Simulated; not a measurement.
# C2H3AlO: one molecule under many settings

How do the results and run time of C2H3AlO respond when the settings are drawn wide?

Method: the settings change from run to run; program: unnamed code, Gaussian basis.

## 1. The geometry

The geometry comes from an earlier relaxation with PBE0-D4 in a triple-zeta def2 set; it is a stationary point, not always the lowest conformer.

SMILES `C#[C][AlH][OH]`, 7 atoms, charge 0, spin multiplicity 1.

Atoms are counted from 1 here; the program's logs count them from 0.

Bond lengths: C1–C2 1.211 Å, C1–H5 1.067 Å, C2–Al3 1.906 Å, Al3–O4 1.691 Å, Al3–H6 1.569 Å, O4–H7 0.956 Å. Angles: C2–C1–H5 179.9°, C1–C2–Al3 179.4°, C2–Al3–O4 119.4°, C2–Al3–H6 122.9°, O4–Al3–H6 117.7°, Al3–O4–H7 123.2°.

## 2. revPBE0/STO-3G

Options: atoms shaken by 0.15 Å, a grid of angular degree 11, the search for lower states set to light.

in.yaml reads:

```yaml
crystal:
  periodic: [false, false, false]
  atoms:
    - {symbol: C, position_ang: [-1.870963, -0.913859, -0.545832]}
    - {symbol: C, position_ang: [-0.883219, -0.380120, 0.206331]}
    - {symbol: Al, position_ang: [0.698496, 0.777547, 0.627621]}
    - {symbol: O, position_ang: [2.041074, 0.808075, -0.221172]}
    - {symbol: H, position_ang: [-2.819199, -1.756605, -0.570632]}
    - {symbol: H, position_ang: [0.541569, 1.889840, 1.687917]}
    - {symbol: H, position_ang: [2.229890, -0.200141, -0.866872]}
basis:
  gaussian: {orbitals: STO-3G, final_grid: {core_spheres: 5, valence_spheres: 4, degree: 11}}
hamiltonian: {xc: {name: revPBE0}}
scf: {lower_state_search: light}
output: {forces: true}
```

Run with:

```sh
> dft run in.yaml --threads 2 --pin off --events-out ev --progress --plain --max-ram 4352MiB
```

The program printed, cut to the lines that bear on the results:

```text
Functional definition: revPBE0
  name "revPBE0"
  cite "Zhang & Yang, Phys. Rev. Lett. 80, 890 (1998) doi:10.1103/PhysRevLett.80.890"
  cite "Adamo & Barone, J. Chem. Phys. 110, 6158 (1999) doi:10.1063/1.478522"
  cite "Perdew, Burke & Ernzerhof, Phys. Rev. Lett. 77, 3865 (1996) doi:10.1103/PhysRevLett.77.3865"
[...]
340 factors; integrals over basis functions are off by at most 4.5e-5 eV
[...]
mean field -10626.57961825 eV, -390.5195980163 hartree, gradient 2.7e-5 eV, S^2 0.000000; 0 other end points of the search recorded, 0 dependent functions left out
[...]
reference -10626.57966592 eV, -390.5195997682 hartree; 18, 18 occupied and 9, 9 virtual orbitals, 340 factors
Total energy: -10626.57966592 eV, -390.5195997682 hartree
Atom 0 at    -1.870963    -0.913859    -0.545832 Å, force     3.671426     0.364175     6.150305 eV/Å
Atom 1 at    -0.883219    -0.380120     0.206331 Å, force    -5.311835    -2.710988    -5.429616 eV/Å
Atom 2 at     0.698496     0.777547     0.627621 Å, force    -6.307730    -0.266366     2.775220 eV/Å
Atom 3 at     2.041074     0.808075    -0.221172 Å, force     5.405622    -4.900902    -5.601018 eV/Å
Atom 4 at    -2.819199    -1.756605    -0.570632 Å, force     3.548870     3.390836    -0.279666 eV/Å
Atom 5 at     0.541569     1.889840     1.687917 Å, force     0.199386    -0.801312    -0.711457 eV/Å
Atom 6 at     2.229890    -0.200141    -0.866872 Å, force    -1.205738     4.924558     3.096231 eV/Å
Dipole moment:     0.267154    -0.152300     0.025502 e Å
```

Run time: 0.75 s. Hardware: 2 threads of Intel Xeon Platinum 8259CL at 2.50GHz, shared host.

Largest force 9.198 eV/Å, dipole 1.48 D.

## 3. HSE06/def2-TZVP

Options: charge +1, multiplicity 2, D4 dispersion, high accuracy.

in.yaml reads:

```yaml
crystal:
  periodic: [false, false, false]
  atoms:
    - {symbol: C, position_ang: [-1.812274, -1.066091, -0.321116]}
    - {symbol: C, position_ang: [-0.872745, -0.372754, -0.001850]}
    - {symbol: Al, position_ang: [0.596201, 0.726636, 0.515228]}
    - {symbol: O, position_ang: [2.071513, 0.578010, -0.296890]}
    - {symbol: H, position_ang: [-2.641308, -1.676301, -0.601266]}
    - {symbol: H, position_ang: [0.505174, 1.779893, 1.674323]}
    - {symbol: H, position_ang: [2.214639, -0.037495, -1.014128]}
basis:
  gaussian: {orbitals: def2-TZVP}
total_charge: 1
magnetization: {spin_polarized: true, initial_magnetization: 1}
hamiltonian: {xc: {name: HSE06}, dispersion: d4}
accuracy: high
```

Launched as before.

The program printed, cut to the lines that bear on the results:

```text
Functional definition: HSE06
  name "HSE06"
  cite "Heyd, Scuseria & Ernzerhof, J. Chem. Phys. 118, 8207 (2003) doi:10.1063/1.1564060"
  cite "Krukau, Vydrov, Izmaylov & Scuseria, J. Chem. Phys. 125, 224106 (2006) doi:10.1063/1.2404663"
  cite "Heyd & Scuseria, J. Chem. Phys. 120, 7274 (2004) doi:10.1063/1.1668634"
  cite "Ernzerhof & Perdew, J. Chem. Phys. 109, 3313 (1998) doi:10.1063/1.476928"
  cite "Perdew, Burke & Ernzerhof, Phys. Rev. Lett. 77, 3865 (1996) doi:10.1103/PhysRevLett.77.3865"
  parent pbe
[...]
  # The whole range is PBE's own exchange, as in plane waves. The composition of these papers is wPBEh.
[...]
2456 factors; integrals over basis functions are off by at most 1.8e-8 eV
107 factors; integrals over basis functions are off by at most 2.0e-9 eV
[...]
mean field -10749.50186688 eV, -395.0369073339 hartree, gradient 8.1e-8 eV, S^2 0.756612; 9 other end points of the search recorded, 0 dependent functions left out
reference -10749.50187085 eV, -395.0369074797 hartree; 18, 17 occupied and 130, 131 virtual orbitals, 2456 factors
Total energy: -10749.57515808 eV, -395.0396007358 hartree
```

Run time: 49 s. Hardware: 2 threads of Intel Xeon Platinum 8259CL at 2.50GHz, shared host; peak memory 0.74 GiB.

⟨S²⟩ 0.757.

## 4. B97M-V/def2-mTZVP

Set apart from the defaults: atoms shaken by 0.03 Å.

in.yaml reads:

```yaml
crystal:
  periodic: [false, false, false]
  atoms:
    - {symbol: C, position_ang: [-1.838159, -1.092418, -0.359171]}
    - {symbol: C, position_ang: [-0.866722, -0.383410, -0.060190]}
    - {symbol: Al, position_ang: [0.605428, 0.745935, 0.518164]}
    - {symbol: O, position_ang: [2.074367, 0.553017, -0.284969]}
    - {symbol: H, position_ang: [-2.627166, -1.633478, -0.649584]}
    - {symbol: H, position_ang: [0.465152, 1.787477, 1.692701]}
    - {symbol: H, position_ang: [2.196830, -0.065416, -1.009620]}
basis:
  gaussian: {orbitals: def2-mTZVP}
hamiltonian: {xc: {name: B97M-V}}
```

Launched as before.

The program printed, cut to the lines that bear on the results:

```text
Functional definition: B97M-V
  name "B97M-V"
  cite "Mardirossian & Head-Gordon, J. Chem. Phys. 142, 074111 (2015) doi:10.1063/1.4907719"
  cite "Becke, J. Chem. Phys. 107, 8554 (1997) doi:10.1063/1.475007"
  cite "Vydrov & Van Voorhis, J. Chem. Phys. 133, 244103 (2010) doi:10.1063/1.3521275"
  # Of w^i u^j: cxij and so on, Table III.
[...]
  gx(w, u) = cx00 + cx01*u + cx02*u^2 + (cx10 + cx11*u)*w
  gss(w, u) = css00 + css02*u^2 + css10*w + (css32*w^3 + css42*w^4)*u^2
  gos(w, u) = cos00 + cos01*u + cos03*u^3 + cos10*w + cos32*w^3*u^2
[...]
      + integral(e_c_pw_mod_opposite_spin*gos(b97_w_opposite, b97_u_opposite)) + vv10(b, c)
883 factors; their error is unknown
[...]
mean field -10765.78044285 eV, -395.6351339667 hartree, gradient 7.6e-6 eV, S^2 0.000000; 0 other end points of the search recorded, 0 dependent functions left out
reference -10765.78050468 eV, -395.6351362387 hartree; 18, 18 occupied and 75, 75 virtual orbitals, 883 factors
Total energy: -10765.78050468 eV, -395.6351362387 hartree
```

Run time: 6 s. Hardware: 2 threads of Intel Xeon Platinum 8259CL at 2.50GHz, shared host.

## 5. HSE06/cc-pVTZ

Set apart from the defaults: charge -1, multiplicity 2, D3(BJ) with three-body dispersion, relativity set to scalar.

in.yaml reads:

```yaml
crystal:
  periodic: [false, false, false]
  atoms:
    - {symbol: C, position_ang: [-1.812274, -1.066091, -0.321116]}
    - {symbol: C, position_ang: [-0.872745, -0.372754, -0.001850]}
    - {symbol: Al, position_ang: [0.596201, 0.726636, 0.515228]}
    - {symbol: O, position_ang: [2.071513, 0.578010, -0.296890]}
    - {symbol: H, position_ang: [-2.641308, -1.676301, -0.601266]}
    - {symbol: H, position_ang: [0.505174, 1.779893, 1.674323]}
    - {symbol: H, position_ang: [2.214639, -0.037495, -1.014128]}
basis:
  gaussian: {orbitals: cc-pVTZ}
total_charge: -1
magnetization: {spin_polarized: true, initial_magnetization: 1}
hamiltonian: {xc: {name: HSE06}, dispersion: d3bjatm, pseudopotentials: {relativity: scalar}}
output: {forces: true}
```

The command is unchanged.

The program printed, cut to the lines that bear on the results:

```text
Functional definition: HSE06
  name "HSE06"
  cite "Heyd, Scuseria & Ernzerhof, J. Chem. Phys. 118, 8207 (2003) doi:10.1063/1.1564060"
  cite "Krukau, Vydrov, Izmaylov & Scuseria, J. Chem. Phys. 125, 224106 (2006) doi:10.1063/1.2404663"
  cite "Heyd & Scuseria, J. Chem. Phys. 120, 7274 (2004) doi:10.1063/1.1668634"
  cite "Ernzerhof & Perdew, J. Chem. Phys. 109, 3313 (1998) doi:10.1063/1.476928"
  cite "Perdew, Burke & Ernzerhof, Phys. Rev. Lett. 77, 3865 (1996) doi:10.1103/PhysRevLett.77.3865"
  parent pbe
[...]
  # The whole range is PBE's own exchange, as in plane waves. The composition of these papers is wPBEh.
[...]
978 factors; their error is unknown
88 factors; integrals over basis functions are off by at most 7.3e-7 eV
[...]
mean field -10772.32284515 eV, -395.8755628166 hartree, gradient 6.2e-5 eV, S^2 0.757455; 3 other end points of the search recorded, 0 dependent functions left out
[...]
reference -10772.32288862 eV, -395.8755644141 hartree; 19, 18 occupied and 147, 148 virtual orbitals, 978 factors
Total energy: -10772.40043734 eV, -395.8784142770 hartree
Relativity: scalar
Atom 0 at    -1.812274    -1.066091    -0.321116 Å, force    -1.417798    -1.082675    -0.521423 eV/Å
Atom 1 at    -0.872745    -0.372754    -0.001850 Å, force     1.011721     0.773704     0.373225 eV/Å
Atom 2 at     0.596201     0.726636     0.515228 Å, force    -1.267052     0.000880     0.564859 eV/Å
Atom 3 at     2.071513     0.578010    -0.296890 Å, force     1.711947    -0.163599    -0.933865 eV/Å
Atom 4 at    -2.641308    -1.676301    -0.601266 Å, force     0.106885     0.084270     0.041975 eV/Å
Atom 5 at     0.505174     1.779893     1.674323 Å, force     0.056055     0.264712     0.255376 eV/Å
Atom 6 at     2.214639    -0.037495    -1.014128 Å, force    -0.201757     0.122708     0.219853 eV/Å
Dipole moment:     0.071822    -0.441939    -0.501576 e Å
```

Run time: 13 s. Hardware: 2 threads of Intel Xeon Platinum 8259CL at 2.50GHz, shared host; peak memory 0.41 GiB.

Largest force 1.957 eV/Å, ⟨S²⟩ 0.757.

## 6. wB97M-V/def2-mTZVP

Options: atoms shaken by 0.03 Å.

in.yaml reads:

```yaml
crystal:
  periodic: [false, false, false]
  atoms:
    - {symbol: C, position_ang: [-1.841850, -1.091746, -0.262661]}
    - {symbol: C, position_ang: [-0.861999, -0.390800, 0.041412]}
    - {symbol: Al, position_ang: [0.616394, 0.760035, 0.514105]}
    - {symbol: O, position_ang: [2.039909, 0.584999, -0.316146]}
    - {symbol: H, position_ang: [-2.663969, -1.725876, -0.568122]}
    - {symbol: H, position_ang: [0.505606, 1.725140, 1.694938]}
    - {symbol: H, position_ang: [2.205564, -0.016917, -0.985107]}
basis:
  gaussian: {orbitals: def2-mTZVP}
hamiltonian: {xc: {name: wB97M-V}}
```

Launched as before.

The program printed, cut to the lines that bear on the results:

```text
Functional definition: wB97M-V
  name "wB97M-V"
  cite "Mardirossian & Head-Gordon, J. Chem. Phys. 144, 214110 (2016) doi:10.1063/1.4952647"
  cite "Becke, J. Chem. Phys. 107, 8554 (1997) doi:10.1063/1.475007"
  cite "Vydrov & Van Voorhis, J. Chem. Phys. 133, 244103 (2010) doi:10.1063/1.3521275"
  # Of w^i u^j: cxij and so on, Table III.
[...]
  gx(w, u) = 1 - cx + cx01*u + cx10*w
  gss(w, u) = css00 + css04*u^4 + css10*w + css20*w^2 + css43*w^4*u^3
  gos(w, u) = cos00 + cos10*w + (cos20 + cos21*u)*w^2 + (cos60 + cos61*u)*w^6
[...]
      + integral(e_c_pw_mod_opposite_spin*gos(b97_w_opposite, b97_u_opposite)) + vv10(b, c)
883 factors; their error is unknown
244 factors; integrals over basis functions are off by at most 1.2e-5 eV
[...]
mean field -10766.04824795 eV, -395.6449756226 hartree, gradient 4.3e-5 eV, S^2 0.000000; 0 other end points of the search recorded, 0 dependent functions left out
reference -10766.04829766 eV, -395.6449774494 hartree; 18, 18 occupied and 75, 75 virtual orbitals, 883 factors
Total energy: -10766.04829766 eV, -395.6449774494 hartree
```

Run time: 6.5 s. Hardware: 2 threads of Intel Xeon Platinum 8259CL at 2.50GHz, shared host.

## 7. B2PLYP/def2-mTZVP

Options: charge +1, multiplicity 2.

in.yaml reads:

```yaml
crystal:
  periodic: [false, false, false]
  atoms:
    - {symbol: C, position_ang: [-1.812274, -1.066091, -0.321116]}
    - {symbol: C, position_ang: [-0.872745, -0.372754, -0.001850]}
    - {symbol: Al, position_ang: [0.596201, 0.726636, 0.515228]}
    - {symbol: O, position_ang: [2.071513, 0.578010, -0.296890]}
    - {symbol: H, position_ang: [-2.641308, -1.676301, -0.601266]}
    - {symbol: H, position_ang: [0.505174, 1.779893, 1.674323]}
    - {symbol: H, position_ang: [2.214639, -0.037495, -1.014128]}
basis:
  gaussian: {orbitals: def2-mTZVP}
total_charge: 1
magnetization: {spin_polarized: true, initial_magnetization: 1}
hamiltonian: {xc: {name: B2PLYP}}
output: {forces: true}
```

Launched as before.

The program printed, cut to the lines that bear on the results:

```text
Functional definition: B2PLYP
  name "B2PLYP"
  cite "Grimme, J. Chem. Phys. 124, 034108 (2006) doi:10.1063/1.2148954"
  cite "Becke, Phys. Rev. A 38, 3098 (1988) doi:10.1103/PhysRevA.38.3098"
  cite "Lee, Yang & Parr, Phys. Rev. B 37, 785 (1988) doi:10.1103/PhysRevB.37.785"
[...]
863 factors; integrals over basis functions are off by at most 1.0e-3 eV
[...]
mean field -10746.06278343 eV, -394.9105233479 hartree, gradient 3.2e-7 eV, S^2 0.753257; 6 other end points of the search recorded, 0 dependent functions left out
8 core orbitals not correlated: weight in the atoms' cores, before any rotation towards them, 1.000 or more for the frozen orbitals, at most 0.000 for the correlated occupied ones
reference -10746.06294155 eV, -394.9105291590 hartree; 10, 9 occupied and 75, 76 virtual orbitals, 863 factors
second order -15.58476463 eV of doubles, -0.00000000 eV of singles
[...]
Total energy: -10750.27082800 eV, -395.0651661338 hartree
Atom 0 at    -1.812274    -1.066091    -0.321116 Å, force    -3.304898    -2.373323    -1.054284 eV/Å
Atom 1 at    -0.872745    -0.372754    -0.001850 Å, force     2.404157     1.734007     0.774933 eV/Å
Atom 2 at     0.596201     0.726636     0.515228 Å, force     1.784308     1.346727     0.638330 eV/Å
Atom 3 at     2.071513     0.578010    -0.296890 Å, force    -0.699726    -0.073000     0.233088 eV/Å
Atom 4 at    -2.641308    -1.676301    -0.601266 Å, force    -0.187495    -0.162435    -0.089349 eV/Å
Atom 5 at     0.505174     1.779893     1.674323 Å, force    -0.400413    -0.165234     0.002337 eV/Å
Atom 6 at     2.214639    -0.037495    -1.014128 Å, force     0.404067    -0.306742    -0.505055 eV/Å
Dipole moment:    -1.198844    -0.734437    -0.248231 e Å
```

It took 31 s on 2 threads of Intel Xeon Platinum 8259CL at 2.50GHz, shared host; peak memory 0.29 GiB.

Largest force 4.203 eV/Å, ⟨S²⟩ 0.753.

## 8. wB97X-V/6-31G*

Set apart from the defaults: density fitting with cc-pVTZ-jkfit, high accuracy.

in.yaml, as its differences from that of step 7:

```diff
@@ -11,6 +11,4 @@
 basis:
-  gaussian: {orbitals: def2-mTZVP}
-total_charge: 1
-magnetization: {spin_polarized: true, initial_magnetization: 1}
-hamiltonian: {xc: {name: B2PLYP}}
-output: {forces: true}
+  gaussian: {orbitals: "6-31G*", fitting: {mean_field: cc-pVTZ-jkfit}}
+hamiltonian: {xc: {name: wB97X-V}}
+accuracy: high
```

The command is unchanged.

The program printed, cut to the lines that bear on the results:

```text
Functional definition: wB97X-V
  name "wB97X-V"
  cite "Mardirossian & Head-Gordon, Phys. Chem. Chem. Phys. 16, 9904 (2014) doi:10.1039/C3CP54374A"
  cite "Becke, J. Chem. Phys. 107, 8554 (1997) doi:10.1063/1.475007"
  cite "Vydrov & Van Voorhis, J. Chem. Phys. 133, 244103 (2010) doi:10.1063/1.3521275"
[...]
      + integral(e_c_pw_opposite_spin*poly(b97_u_opposite, cos0, cos1)) + vv10(b, c)
448 factors; integrals over basis functions are off by at most 1.8e-1 eV
448 factors; integrals over basis functions are off by at most 6.0e-8 eV
[...]
mean field -10763.22245902 eV, -395.5411297947 hartree, gradient 6.3e-8 eV, S^2 0.000000; 0 other end points of the search recorded, 0 dependent functions left out
reference -10763.22245882 eV, -395.5411297875 hartree; 18, 18 occupied and 52, 52 virtual orbitals, 448 factors
Total energy: -10763.22245882 eV, -395.5411297875 hartree
```

Run time: 21 s. Hardware: 2 threads of Intel Xeon Platinum 8259CL at 2.50GHz, shared host; peak memory 0.31 GiB.

## 9. SVWN5/def2-TZVP

in.yaml, as its differences from that of step 8:

```diff
@@ -11,4 +11,4 @@
 basis:
-  gaussian: {orbitals: "6-31G*", fitting: {mean_field: cc-pVTZ-jkfit}}
-hamiltonian: {xc: {name: wB97X-V}}
-accuracy: high
+  gaussian: {orbitals: def2-TZVP}
+hamiltonian: {xc: {name: SVWN5}}
+output: {forces: true}
```

The command is unchanged.

The program printed, cut to the lines that bear on the results:

```text
Functional definition: SVWN5
  name "SVWN5"
  cite "Dirac, Proc. Camb. Phil. Soc. 26, 376 (1930) doi:10.1017/S0305004100016108"
  cite "Slater, Phys. Rev. 81, 385 (1951) doi:10.1103/PhysRev.81.385"
  cite "Vosko, Wilk & Nusair, Can. J. Phys. 58, 1200 (1980) doi:10.1139/p80-159"
[...]
902 factors; their error is unknown
[...]
mean field -10705.51103057 eV, -393.4202739175 hartree, gradient 3.5e-5 eV, S^2 0.000000; 0 other end points of the search recorded, 0 dependent functions left out
[...]
reference -10705.51107025 eV, -393.4202753755 hartree; 18, 18 occupied and 130, 130 virtual orbitals, 902 factors
Total energy: -10705.51107025 eV, -393.4202753755 hartree
Atom 0 at    -1.812274    -1.066091    -0.321116 Å, force    -0.074945    -0.056397    -0.027051 eV/Å
Atom 1 at    -0.872745    -0.372754    -0.001850 Å, force     0.531880     0.374779     0.163299 eV/Å
Atom 2 at     0.596201     0.726636     0.515228 Å, force    -0.068375    -0.179399    -0.161807 eV/Å
Atom 3 at     2.071513     0.578010    -0.296890 Å, force    -0.200716     0.436342     0.552953 eV/Å
Atom 4 at    -2.641308    -1.676301    -0.601266 Å, force    -0.306095    -0.223362    -0.101423 eV/Å
Atom 5 at     0.505174     1.779893     1.674323 Å, force     0.016506     0.074842     0.072572 eV/Å
Atom 6 at     2.214639    -0.037495    -1.014128 Å, force     0.101744    -0.426804    -0.498542 eV/Å
Dipole moment:    -0.163501    -0.254400    -0.197365 e Å
```

Wall time 2.1 s (2 threads of Intel Xeon Platinum 8259CL at 2.50GHz, shared host).

Largest force 0.732 eV/Å, dipole 1.73 D.

## 10. r2SCANh/6-31++G**

This run has D3(BJ) with three-body dispersion, high accuracy, the search for lower states set to light.

in.yaml, as its differences from that of step 9:

```diff
@@ -11,4 +11,6 @@
 basis:
-  gaussian: {orbitals: def2-TZVP}
-hamiltonian: {xc: {name: SVWN5}}
+  gaussian: {orbitals: "6-31++G**"}
+hamiltonian: {xc: {name: r2SCANh}, dispersion: d3bjatm}
+accuracy: high
+scf: {lower_state_search: light}
 output: {forces: true}
```

The command is unchanged.

The program printed, cut to the lines that bear on the results:

```text
Functional definition: r2SCANh
  name "r2SCANh"
  cite "Bursch, Neugebauer, Ehlert & Grimme, J. Chem. Phys. 156, 134105 (2022) doi:10.1063/5.0086040"
  cite "Furness, Kaplan, Ning, Perdew & Sun, J. Phys. Chem. Lett. 11, 8208 (2020) doi:10.1021/acs.jpclett.0c02405"
  cite "Furness, Kaplan, Ning, Perdew & Sun, J. Phys. Chem. Lett. 11, 9248 (2020) doi:10.1021/acs.jpclett.0c03077"
  parent r2scan
[...]
1877 factors; integrals over basis functions are off by at most 3.5e-9 eV
[...]
mean field -10762.90632460 eV, -395.5295120692 hartree, gradient 4.9e-8 eV, S^2 0.000000; 0 other end points of the search recorded, 0 dependent functions left out
[...]
reference -10762.90632650 eV, -395.5295121389 hartree; 18, 18 occupied and 80, 80 virtual orbitals, 1877 factors
Total energy: -10762.93853169 eV, -395.5306956580 hartree
Atom 0 at    -1.812274    -1.066091    -0.321116 Å, force    -0.818235    -0.595783    -0.270088 eV/Å
Atom 1 at    -0.872745    -0.372754    -0.001850 Å, force     0.805752     0.571082     0.250383 eV/Å
Atom 2 at     0.596201     0.726636     0.515228 Å, force    -0.382106     0.124157     0.299588 eV/Å
Atom 3 at     2.071513     0.578010    -0.296890 Å, force     0.343064    -0.026989    -0.180279 eV/Å
Atom 4 at    -2.641308    -1.676301    -0.601266 Å, force    -0.020339    -0.014940    -0.006957 eV/Å
Atom 5 at     0.505174     1.779893     1.674323 Å, force    -0.001910    -0.005294    -0.004349 eV/Å
Atom 6 at     2.214639    -0.037495    -1.014128 Å, force     0.073775    -0.052232    -0.088298 eV/Å
Dipole moment:    -0.215676    -0.280219    -0.201604 e Å
```

It took 16 s on 2 threads of Intel Xeon Platinum 8259CL at 2.50GHz, shared host; peak memory 0.37 GiB.

Largest force 1.048 eV/Å, dipole 1.96 D.

## 11. All runs side by side

```tsv
level	charge	multiplicity	geometry	functions	energy (eV)	time
revPBE0/STO-3G	0	1	shaken	27	-10626.580	0.75 s
HSE06/def2-TZVP	1	2	relaxed	148	-10749.575	49 s
B97M-V/def2-mTZVP	0	1	shaken	93	-10765.781	6 s
HSE06/cc-pVTZ	-1	2	relaxed	166	-10772.400	13 s
wB97M-V/def2-mTZVP	0	1	shaken	93	-10766.048	6.5 s
B2PLYP/def2-mTZVP	1	2	relaxed	93	-10750.271	31 s
wB97X-V/6-31G*	0	1	relaxed	70	-10763.222	21 s
SVWN5/def2-TZVP	0	1	relaxed	148	-10705.511	2.1 s
r2SCANh/6-31++G**	0	1	relaxed	98	-10762.939	16 s
```

## 12. What came out

```
                                         quantity                   value
                                             runs                       9
                                         quickest  revPBE0/STO-3G, 0.75 s
                                          slowest   HSE06/def2-TZVP, 49 s
spread of total energies, same state and geometry                 57.7 eV
                  dipole, same state and geometry          1.73 to 1.96 D
```

In words: HSE06/def2-TZVP took 65 times as long as revPBE0/STO-3G. The jobs differ in tasks and options as well as level. At the PBE0-D4/def2-TZVP geometry and in the same state, runs without warnings or point charges leave forces up to 1.05 eV/Å (r2SCANh/6-31++G**), against 9.2 eV/Å where the atoms were moved.
